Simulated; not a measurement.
Geometry optimisation, DFT PBE, scalar-relativistic, plane waves, PAW.

The input (input.yaml):

```yaml
accuracy: low
crystal:
  lattice:
    - [5.463209, 0.0, 0.0]
    - [0.0, 5.463209, 0.0]
    - [0.0, 0.0, 17.097407]
  atoms:
    - { symbol: Ca, position: [0.0, 0.0, 0.0584884] }
    - { symbol: F, position: [0.25, 0.75, 0.2981392] }
    - { symbol: F, position: [0.25, 0.25, 0.2981392] }
    - { symbol: Ca, position: [0.0, 0.5, 0.2182556] }
    - { symbol: F, position: [0.25, 0.25, 0.138372] }
    - { symbol: F, position: [0.25, 0.75, 0.138372] }
    - { symbol: Ca, position: [0.5, 0.0, 0.2182556] }
    - { symbol: F, position: [0.75, 0.75, 0.138372] }
    - { symbol: F, position: [0.75, 0.25, 0.138372] }
    - { symbol: Ca, position: [0.5, 0.5, 0.0584884] }
    - { symbol: F, position: [0.75, 0.25, 0.2981392] }
    - { symbol: F, position: [0.75, 0.75, 0.2981392] }
basis:
  ecutwfc: 420.0
kpoints:
  mp_grid: { grid: [2, 2, 1] }
hamiltonian:
  xc: pbe
  pseudopotentials: { kind: paw, paw: { folder: soft_1 } }
scf:
  occupations: { method: fermi_dirac, width: 0.02 }
  lower_state_search: "off"
relax:
  f_tol: 0.08
  max_steps: 25
  adjacent_minimum: "off"
  constraints: [{ sites: [0, 9] }]
```

Command:

```bash
$ dft run input.yaml --threads 1 --pin off --max-ram 3072MiB --backend cpu --events-out ev --progress --plain --runs-dir out
```

**Question.** Where does it end, and by what steps?

**Answer.** The forces met the threshold. Limits of this set-up: coarse k mesh, thin slab, slab without dipole correction, low accuracy level. After 4 steps the energy has fallen by 4.590 eV; F5 moved furthest, 0.58 Å.

```json
{"step": "0", "energy less start (eV)": "0.0000", "largest force component (eV/Å)": "3.883", "accepted": "yes"}
{"step": "1", "energy less start (eV)": "-2.6073", "largest force component (eV/Å)": "2.422", "accepted": "yes"}
{"step": "2", "energy less start (eV)": "-4.2504", "largest force component (eV/Å)": "0.894", "accepted": "yes"}
{"step": "3", "energy less start (eV)": "-4.5844", "largest force component (eV/Å)": "0.201", "accepted": "yes"}
{"step": "4", "energy less start (eV)": "-4.5899", "largest force component (eV/Å)": "0.028", "accepted": "yes"}
```

```xyz
12
Lattice="5.4632 0.0000 0.0000 0.0000 5.4632 0.0000 0.0000 0.0000 17.0974" Properties=species:S:1:pos:R:3
Ca 0.000 0.000 1.000
F 1.366 4.097 4.831
F 1.366 1.366 4.831
Ca 0.000 2.732 4.056
F 1.366 1.366 1.783
F 1.366 4.097 1.783
Ca 2.732 0.000 4.056
F 4.097 4.097 1.783
F 4.097 1.366 1.783
Ca 2.732 2.732 1.000
F 4.097 1.366 4.831
F 4.097 4.097 4.831
```

Whether the end is a true minimum wasn't checked by a vibrational analysis.

The run took 34 s on 1 thread of Arm Neoverse V1 (shared host), peak memory 0.58 GiB.
